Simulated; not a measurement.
# Si: Li interstitial

A defect calculation: Li interstitial in Si, supercell of 32 sites, in the charges +1, 0.

Computed with an electronic-structure code (DFT PBE, scalar-relativistic, plane waves, PAW, unless a step's input says otherwise).

## 1. The system as given

The structure is cubic, space group Fd-3m (No. 227). The conventional cell has a = 5.444 Å, b = 5.444 Å, c = 5.444 Å, α = 90.00°, β = 90.00°, γ = 90.00°. Si (site symmetry -43m) is surrounded by 4 Si at 2.36 Å.

As a file:

```
CELL_PARAMETERS angstrom
0.00000 2.72185 2.72185
2.72185 0.00000 2.72185
2.72185 2.72185 0.00000
ATOMIC_POSITIONS crystal
Si 0.75000 0.75000 0.75000
Si 0.50000 0.50000 0.50000
```

The structure comes from the Materials Project (structure only).

## 2. Probe: one point at the start

input.yaml reads:

```yaml
crystal:
  lattice:
    - [0.0, 2.72185119, 2.72185119]
    - [2.72185119, 0.0, 2.72185119]
    - [2.72185119, 2.72185119, 0.0]
  atoms:
    - { symbol: Si, position: [0.75, 0.75, 0.75] }
    - { symbol: Si, position: [0.5, 0.5, 0.5] }
basis:
  ecutwfc: 420
kpoints:
  mp_grid: { grid: [6, 6, 6] }
hamiltonian:
  xc: pbe
scf:
  occupations: { method: gaussian, width: 0.1 }
output:
  forces: true
  stress: true
  eigenvalues: true
```

On the command line:

```bash
dft run input.yaml --threads 4 --pin off --max-ram 8192MiB --backend cpu --events-out ev --progress --plain --runs-dir out
```

Output (excerpt; [...] marks lines left out):

```text
Warning: RAYON_NUM_THREADS=4 ignored (pool sized by the plan → 4); use --threads N
[...]
Pseudopotentials: kind: paw
Pseudopotential: Si, paw, valence charge 4, recommended cutoff 420 eV (normal), Si.paw
Functional definition: PBE
[...]
Crystal: 2 atoms, lattice volume = 40.330 Å³
Basis set: ecut = 420 eV, 749 PW (Γ), exchange–correlation on 54×54×54 points (8 copies of the dense FFT grid, shifted against one another)
Bands: 8, of which v1, the nominal top of the filled ones, is band 4 counted from 1 (3 counted from 0)
Symmetry: 48 space group operations
Space group: Fd-3m (ITA 227), of the structure as read, at distance tolerance 3.4e-5 Å
k-points: 16 of 216
[...]
SCF iter   6: F=-1271.594045 eV  HF=-1271.594045 eV  |F-HF|=9.09e-13  |Δ(HF+E_count)|=  8.16e-10  Δρ=7.72e-8  dr2=1.34e-12  ethr=3.87e-12  ⟨swp⟩=1.0  Hψ=384  notcnv=0
[...]
SCF converged after 6 iterations
Free energy (F): -1271.594045 eV
[...]
E sigma→0 (E₀):  -1271.594045 eV
Fermi energy:    6.515569 eV
[...]
--- Forces (eV/Å), atoms counted from 1 ---
  atom   1  Si     0.00000000    -0.00000000     0.00000000
  atom   2  Si     0.00000000    -0.00000000    -0.00000000
[...]
--- Stress (GPa, compression-positive) ---
        1.405458      -0.000000      -0.000000
       -0.000000       1.405458       0.000000
        0.000000      -0.000000       1.405458
  P = ⅓ Tr σ = 1.4055 GPa (14.055 kbar)
--- Band table (eV; the first three rows and the last of 16) ---
  k-point 0: bands = ["-5.7515", "6.1624", "6.1624", "6.1624", "8.7170", "8.7170", "8.7170", "9.4446"]
[...]
```

It took 0.52 s on 4 threads of Intel Xeon Platinum 8259CL at 2.50GHz (Skylake/Cascade Lake), shared host; peak memory 0.32 GiB.

Read-out: pressure 1.4 GPa, largest force 0.00 eV/Å, gap on this mesh 0.72 eV. By this gap the next run takes a mesh of 8×8×8 and a smearing of 0.02 eV.

## 3. The relaxation

input.yaml: that of step 2 with these lines changed.

```diff
@@ -11,3 +11,3 @@
 kpoints:
-  mp_grid: { grid: [6, 6, 6] }
+  mp_grid: { grid: [8, 8, 8] }
 hamiltonian:
@@ -15,3 +15,3 @@
 scf:
-  occupations: { method: gaussian, width: 0.1 }
+  occupations: { method: gaussian, width: 0.02 }
 output:
@@ -20 +20,10 @@
   eigenvalues: true
+  write_density: true
+  write_potential: true
+  elf: true
+  volumetric_format: npy
+relax:
+  adjacent_minimum: "off"
+  f_tol: 0.005
+  max_steps: 80
+  cell: { stress_tol: 0.05 }
```

On the command line:

```bash
dft run input.yaml --threads 4 --pin off --max-ram 8192MiB --backend cpu --events-out ev --progress --plain --runs-dir out
```

Output:

```text
Warning: RAYON_NUM_THREADS=4 ignored (pool sized by the plan → 4); use --threads N
Engine: dft, x86_64-unknown-linux-gnu
Pseudopotentials: kind: paw
Pseudopotential: Si, paw, valence charge 4, recommended cutoff 420 eV (normal), Si.paw
Functional definition: PBE
  parameter kappa = 0.804
  parameter beta = 0.06672455060314922
  exchange = pbe_x(kappa = kappa, mu = beta*pi^2/3)
  correlation = pbe_c(beta = beta)
Crystal: 2 atoms, lattice volume = 40.330 Å³
Basis set: ecut = 420 eV, 749 PW (Γ), exchange–correlation on 54×54×54 points (8 copies of the dense FFT grid, shifted against one another)
Bands: 8, of which v1, the nominal top of the filled ones, is band 4 counted from 1 (3 counted from 0)
Symmetry: 48 space group operations
Space group: Fd-3m (ITA 227), of the structure as read, at distance tolerance 3.4e-5 Å
k-points: 29 of 512
Non-local potential: Si, projectors of the file, l = 0: 2, l = 1: 2, l = 2: 2
PAW form: soft (Blöchl's): semilocal exchange-correlation on the pseudo side does not see the compensation charge
PAW one-centre angular grid: Si, 110 points (default); XC on 64 Gauss nodes
Initial density: superposition of atomic densities (neutral atoms: chi_scale 0, normalization atom), corrected by the library's trained network
Initial wavefunctions: pseudopotential atomic-orbital guess
Functional: x = pbe(κ = 0.804, μ = 0.2195149727645171), c = pbe(β = 0.06672455060314922)
SCF iter   1: F=—  HF=-1271.613621 eV  |F-HF|=—  |Δ(HF+E_count)|=         —  Δρ=1.14e-3  dr2=2.88e-4  ethr=1.77e-3  ⟨swp⟩=6.2  Hψ=2108  notcnv=0
preconditioner: auto → none  [insulator: Δε(μ)=0.625 eV  Ē_g=9.448 eV  σ=0.020 eV  W_gap=1.00  n_scr=8 (ndim 8)  ℏωp=16.5 eV  f_vac=0.000  D(μ)=0.00/eV (n_scr^D=0)  ε∞_Penn≈4.1]
SCF iter   2: F=—  HF=-1271.613993 eV  |F-HF|=—  |Δ(HF+E_count)|=   3.71e-4  Δρ=4.77e-4  dr2=4.71e-5  ethr=3.60e-6  ⟨swp⟩=2.1  Hψ=603  notcnv=0
SCF iter   3: F=—  HF=-1271.614035 eV  |F-HF|=—  |Δ(HF+E_count)|=   4.24e-5  Δρ=9.18e-5  dr2=2.16e-6  ethr=5.89e-7  ⟨swp⟩=2.1  Hψ=349  notcnv=0
SCF iter   4: F=—  HF=-1271.614036 eV  |F-HF|=—  |Δ(HF+E_count)|=   1.30e-6  Δρ=1.99e-5  dr2=1.20e-7  ethr=2.70e-8  ⟨swp⟩=2.0  Hψ=348  notcnv=0
iter 5 did not close the SCF: its close was put off for the readings that it lacked (scf_convergence_deferred on its scf_iter line)
SCF iter   5: F=-1271.614036 eV  HF=-1271.614036 eV  |F-HF|=8.12e-10  |Δ(HF+E_count)|=   2.68e-8  Δρ=2.52e-6  dr2=1.16e-9  ethr=1.50e-9  ⟨swp⟩=2.0  Hψ=348  notcnv=0
SCF iter   6: F=-1271.614036 eV  HF=-1271.614036 eV  |F-HF|=3.41e-12  |Δ(HF+E_count)|=  7.71e-10  Δρ=3.09e-7  dr2=2.42e-11  ethr=1.45e-11  ⟨swp⟩=4.2  Hψ=1064  notcnv=0
SCF 1 converged in 6 iterations: F = -1271.614036 eV  dr2 = 2.42e-11
relax step   1: F+E_penalty+E_count = -1271.61403627 eV  Δ(F+E_penalty+E_count) = +0.000e0 eV  max|allowed force component| = 9.252e-18 eV/Å  Δτ_max = 0.0000 Å  P = +1.343 GPa  Ω = 40.330 Å³  (6 SCF iters, dr2 threshold 1.00e-7 eV, accepted)
[... 11 lines left out ...]
relax step   2: F+E_penalty+E_count = -1271.61628412 eV  Δ(F+E_penalty+E_count) = -2.248e-3 eV  max|allowed force component| = 4.857e-17 eV/Å  Δτ_max = 0.0000 Å  P = +0.318 GPa  Ω = 40.778 Å³  energy of the carried Pulay correction = -6.220e-5 eV  (4 SCF iters, dr2 threshold 2.00e-7 eV, accepted)
[... 7 lines left out ...]
relax step   3: F+E_penalty+E_count = -1271.61640766 eV  Δ(F+E_penalty+E_count) = -1.235e-4 eV  max|allowed force component| = 6.014e-17 eV/Å  Δτ_max = 0.0000 Å  P = +0.007 GPa  Ω = 40.919 Å³  energy of the carried Pulay correction = -8.164e-5 eV  (3 SCF iters, dr2 threshold 2.00e-7 eV, accepted)
[... 8 lines left out ...]
relax step   4: F+E_penalty+E_count = -1271.61649663 eV  Δ(F+E_penalty+E_count) = -8.897e-5 eV  max|allowed force component| = 3.007e-17 eV/Å  Δτ_max = 0.0000 Å  P = +0.012 GPa  Ω = 40.919 Å³  stress off target by 1.15e-2 GPa  SCF on the basis re-selected at this cell (its energy is not comparable with the rows above)  (4 SCF iters)
basis re-selected at this cell: Δ(F+E_penalty+E_count) = -8.897e-5 eV, ΔP = +0.004 GPa vs the last step (what re-selecting the basis moved, of the pressure what is left beyond the Pulay correction that the steps carried, after the strain that the cell walked since its last selection, with what the two solves' SCF thresholds leave and, on support functions, any second-order correction that the steps lacked; it is no measure of the basis error at this ecutwfc). This SCF's stress stands 1.15e-2 GPa from its target on what of the cell is left free (relax.cell.stress_tol is 5.00e-2 GPa) and its largest allowed force component is 3.01e-17 eV/Å (relax.f_tol is 5.00e-3 eV/Å): within both
SCF converged after 4 iterations
Free energy (F): -1271.616497 eV
Harris-Foulkes:  -1271.616497 eV  (|F-HF|=9.09e-12)
Internal energy: -1271.616497 eV  (E = F + TS)
E sigma→0 (E₀):  -1271.616497 eV
Fermi energy:    6.329239 eV
--- Per-component energies (eV) ---
  E_band       = 8.031160
  E_kinetic    = 80.156527
  E_local      = -56.161366  (includes V_loc(G=0)·N_el)
  E_nonlocal   = 51.743674
  E_hartree    = 15.187325
  E_xc         = -110.122673
  E_vxc        = -93.154806  (∫ρ·V_xc dr)
  E_paw        = -1025.533991  (= ΣΔE_a)
  E_vpaw       = -4.927528  (= ΣTr[D̂ρ^β])
  E_aug_tail   = 0.000013  (compensation charges beyond the density's cutoff)
  E_ewald      = -226.886004
  E_smearing   = -0.000000  (= −TS)
  E_closure    = 0.000000  (closes the sum)
  Σ components = -1271.616497   (vs F -1271.616497, Δ=0.00e0)
--- Forces (eV/Å), atoms counted from 1 ---
  atom   1  Si     0.00000000     0.00000000     0.00000000
  atom   2  Si    -0.00000000     0.00000000    -0.00000000
  max |Σ_I F_I| component: 1.85e-17 eV/Å
--- Stress (GPa, compression-positive) ---
        0.011542      -0.000000      -0.000000
       -0.000000       0.011542      -0.000000
       -0.000000       0.000000       0.011542
  P = ⅓ Tr σ = 0.0115 GPa (0.115 kbar)
--- Band table (eV; the first three rows and the last of 29) ---
  k-point 0: bands = ["-5.8086", "6.0052", "6.0052", "6.0052", "8.5564", "8.5564", "8.5564", "9.1216"]
  k-point 1: bands = ["-5.6083", "4.4126", "5.7223", "5.7223", "8.4404", "8.9720", "8.9720", "10.5251"]
  k-point 2: bands = ["-5.0242", "2.1175", "5.2593", "5.2593", "7.9566", "9.4903", "9.4903", "12.7442"]
  k-point 28: bands = ["-1.5884", "-1.5884", "2.2449", "2.2449", "10.2743", "10.2743", "10.9285", "10.9285"]
--- Relaxed structure (3 steps of the walk, 3 accepted, 1 SCFs on fresh bases) ---
  F+E_penalty+E_count = -1271.61649663 eV   max|allowed force component| = 3.007e-17 eV/Å   (the final SCF, on the basis selected at the relaxed cell)
  cell:  # Å, volume = 40.9189 Å³
    - [-1.681472770855545e-33, 2.735046877138093, 2.735046877138093]
    - [2.735046877138093, 2.5476860164477963e-35, 2.735046877138093]
    - [2.735046877138093, 2.735046877138093, 8.916901057567282e-34]
  atoms:
    - { symbol: Si, position: [0.7499999999999999, 0.7499999999999999, 0.7499999999999999] }
    - { symbol: Si, position: [0.5, 0.5, 0.5] }
```

Run time: 2.2 s. Hardware: 4 threads of Intel Xeon Platinum 8259CL at 2.50GHz (Skylake/Cascade Lake), shared host; peak memory 0.35 GiB.

Step by step:

```csv
step,E - E(step 1) (eV/cell),largest force component (eV/Å),pressure (GPa),volume (Å³)
1,0.0000,0.0000,1.34,40.33
2,-0.0022,0.0000,0.32,40.78
3,-0.0024,0.0000,0.01,40.92
4,-0.0025,0.0000,0.01,40.92
```

Step 1 is the start. Step 4 repeats the geometry before it on a plane-wave basis chosen anew for that cell, so its energy need not be comparable with the rows above.

Lengths and angles in the start's conventional setting:

|  | before | after | change |
| --- | --- | --- | --- |
| a (Å) | 5.444 | 5.470 | +0.5 % |
| b (Å) | 5.444 | 5.470 | +0.5 % |
| c (Å) | 5.444 | 5.470 | +0.5 % |
| volume (Å³/atom) | 20.16 | 20.46 | +1.5 % |
| shortest distance (Å) | 2.357 | 2.369 | +0.5 % |
| space group (0.01 Å) | Fd-3m | Fd-3m | same |

Forces and stress were held to the start's 48 operations: a distortion of lower symmetry was not tested.

The maps below are laid out on this run's own conventional cell (a, b, c = 5.470, 5.470, 5.470 Å).

Density in a lattice plane of the grid's cell (edges 5.47 and 5.47 Å, at 0.000 of the third edge), which holds Si.

Ten even steps from ' ' (0.02 e/Å³) to '@' (0.39 e/Å³):
```
        ..::--**%%@@##==::==##@@%%**--::..      
        ..::--++%%@@@@%%##%%@@@@%%++--::..      
    ....::::--++##%%@@@@@@@@@@%%##++--::::....  
..::::::::----==++**************++==----::::::::
------------------------------------------------
********++==----::::::::..::::::::----==++******
@@@@@@%%##++--::::....      ....::::--++##%%@@@@
##%%@@@@%%++--::..              ..::--++%%@@@@%%
::==##@@%%**--::..              ..::--**%%@@##==
  ::++%%%%**--::..              ..::--**%%%%++::
::==##@@%%**--::..              ..::--**%%@@##==
##%%@@@@%%++--::..              ..::--++%%@@@@%%
@@@@@@%%##++--::::....      ....::::--++##%%@@@@
********++==----::::::::..::::::::----==++******
------------------------------------------------
..::::::::----==++**************++==----::::::::
    ....::::--++##%%@@@@@@@@@@%%##++--::::....  
        ..::--++%%@@@@%%##%%@@@@%%++--::..      
        ..::--**%%@@##==::==##@@%%**--::..      
        ..::--**%%%%++::  ::++%%%%**--::..      
```
Columns run along the first of these edges and rows up along the second, over one cell in 24 and 20 even steps from the bottom left corner. Atoms in the plane (fractional): Si at (0.00, 0.50), Si at (0.50, 0.00).

ELF in the same plane.

Ten even steps from '0' (0.01) to '9' (0.79):
```
000013688753335788631000
000124689975457998642100
111234689998789998643211
333445678988788987654433
566666566666566666566666
788987654433333445678988
789998643211111234689998
457998642100000124689975
335788631000000013688753
643687531000000013578634
335788631000000013688753
457998642100000124689975
789998643211111234689998
788987654433333445678988
566666566666566666566666
333445678988788987654433
111234689998789998643211
000124689975457998642100
000013688753335788631000
000013578634643687531000
```
Columns run along the first of these edges and rows up along the second, over one cell in 24 and 20 even steps from the bottom left corner. Atoms in the plane (fractional): Si at (0.00, 0.50), Si at (0.50, 0.00).

Both are smooth fields of the valence electrons: close to the nuclei they are not physical.

Maxima of ELF outside the ion cores: 0.95 on the Si–Si line, 1.0 Å from Si.

## 4. Seeking the band edges of the host

input.yaml reads:

```yaml
crystal:
  lattice:
    - [0.0, 2.7350468771, 2.7350468771]
    - [2.7350468771, 0.0, 2.7350468771]
    - [2.7350468771, 2.7350468771, 0.0]
  atoms:
    - { symbol: Si, position: [0.75, 0.75, 0.75] }
    - { symbol: Si, position: [0.5, 0.5, 0.5] }
basis:
  ecutwfc: 420
  xc_grid: 2
kpoints:
  mp_grid: { grid: [8, 8, 8] }
  band_path: { path: [VBM, CBM], npoints: 2 }
hamiltonian:
  xc: pbe
scf:
  occupations: { method: gaussian, width: 0.01 }
output:
  forces: true
  stress: true
  eigenvalues: true
```

On the command line:

```bash
dft run input.yaml --threads 4 --pin off --max-ram 8192MiB --backend cpu --events-out ev --progress --plain --runs-dir out
```

Output (excerpt; [...] marks lines left out):

```text
[...]
SCF converged after 6 iterations
Free energy (F): -1271.616497 eV
[...]
E sigma→0 (E₀):  -1271.616497 eV
Fermi energy:    6.329399 eV
[...]
--- Forces (eV/Å), atoms counted from 1 ---
  atom   1  Si    -0.00000000     0.00000000    -0.00000000
  atom   2  Si    -0.00000000     0.00000000     0.00000000
[...]
--- Stress (GPa, compression-positive) ---
        0.011548      -0.000000       0.000000
       -0.000000       0.011548      -0.000000
        0.000000      -0.000000       0.011548
  P = ⅓ Tr σ = 0.0115 GPa (0.115 kbar)
--- Band table (eV; the first three rows and the last of 29) ---
  k-point 0: bands = ["-5.8086", "6.0052", "6.0052", "6.0052", "8.5564", "8.5564", "8.5564", "9.1216"]
[...]
```

Wall time 1.6 s (4 threads of Intel Xeon Platinum 8259CL at 2.50GHz (Skylake/Cascade Lake), shared host); peak memory 0.34 GiB.

The edges found: valence top at (0.000, 0.000, 0.000), conduction bottom at (0.000, 0.419, 0.419), gap 0.608 eV.

[end of part 1 of 4]
